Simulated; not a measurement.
# HfSeS: the cost of one run

Program: an electronic-structure code. Level of theory: DFT PBE+D3(BJ), scalar-relativistic, plane waves, PAW. These are calculated values, not measurements.

8 further runs of the same task are left out: 2 that didn't finish, 6 set aside as unsound or not needed.

## 1. Starting point

Symmetry: P3m1, No. 156, trigonal system. Conventional cell: a = 3.675 Å, b = 3.675 Å, c = 32.080 Å, α = 90.00°, β = 90.00°, γ = 120.00°. S (site symmetry 3m) has 3 Hf at 2.54 Å as nearest neighbours. Around Hf (site symmetry 3m) lie 3 S at 2.54 Å and 3 Se at 2.68 Å. Se (site symmetry 3m) has 3 Hf at 2.68 Å as nearest neighbours.

Structure file:

```xyz
3
Lattice="3.6754 0.0000 0.0000 -1.8377 3.1830 0.0000 0.0000 0.0000 32.0796" Properties=species:S:1:pos:R:3 pbc="T T T"
S     0.0000    2.1220   14.5227
Hf    1.8377    1.0610   15.9237
Se    0.0000    0.0000   17.5586
```

This is the layer as relaxed in an earlier run (-22097.5858 eV a cell), gap on the mesh 0.75 eV, ionisation potential 5.72 eV, electron affinity 4.97 eV.

## 2. Level of theory: PBE+D3(BJ) with spin-orbit coupling

Along c the cell is not periodic, so the sheet has no images above or below.

The input, input.yaml:

```yaml
crystal:
  lattice:
    - [3.6753822164, 0.0, 0.0]
    - [-1.8376911082, 3.182974368, 0.0]
    - [0.0, 0.0, 32.0795556345]
  atoms:
    - { symbol: S, position: [0.3333333333, 0.6666666667, 0.4527091875] }
    - { symbol: Hf, position: [0.6666666667, 0.3333333333, 0.4963818571] }
    - { symbol: Se, position: [0.0, 0.0, 0.5473445517] }
  periodic: [true, true, false]
basis:
  ecutwfc: 420
kpoints:
  mp_grid: { grid: [9, 9, 1] }
  band_path:
    path:
      - [0, 0, 0]
      - [0.5, 0, 0]
      - [0.3333333333333, 0.3333333333333, 0]
      - [0, 0, 0]
    npoints: 16
hamiltonian:
  xc: pbe
  dispersion: d3bj
scf:
  occupations: { method: gaussian, width: 0.02 }
output:
  forces: true
  stress: true
  eigenvalues: true
  populations: true
  write_density: true
  write_potential: true
  elf: true
  volumetric_format: npy
magnetization:
  noncollinear: true
  spin_orbit: true
```

Command:

```console
> dft run input.yaml --threads 2 --pin off --max-ram 6144MiB --backend cpu --events-out ev --progress --plain --runs-dir out
```

Q: Estimate wall time and peak memory on 2 threads of an Arm CPU, shared host.

About 2.4 min, with a peak of 1.7 GiB.
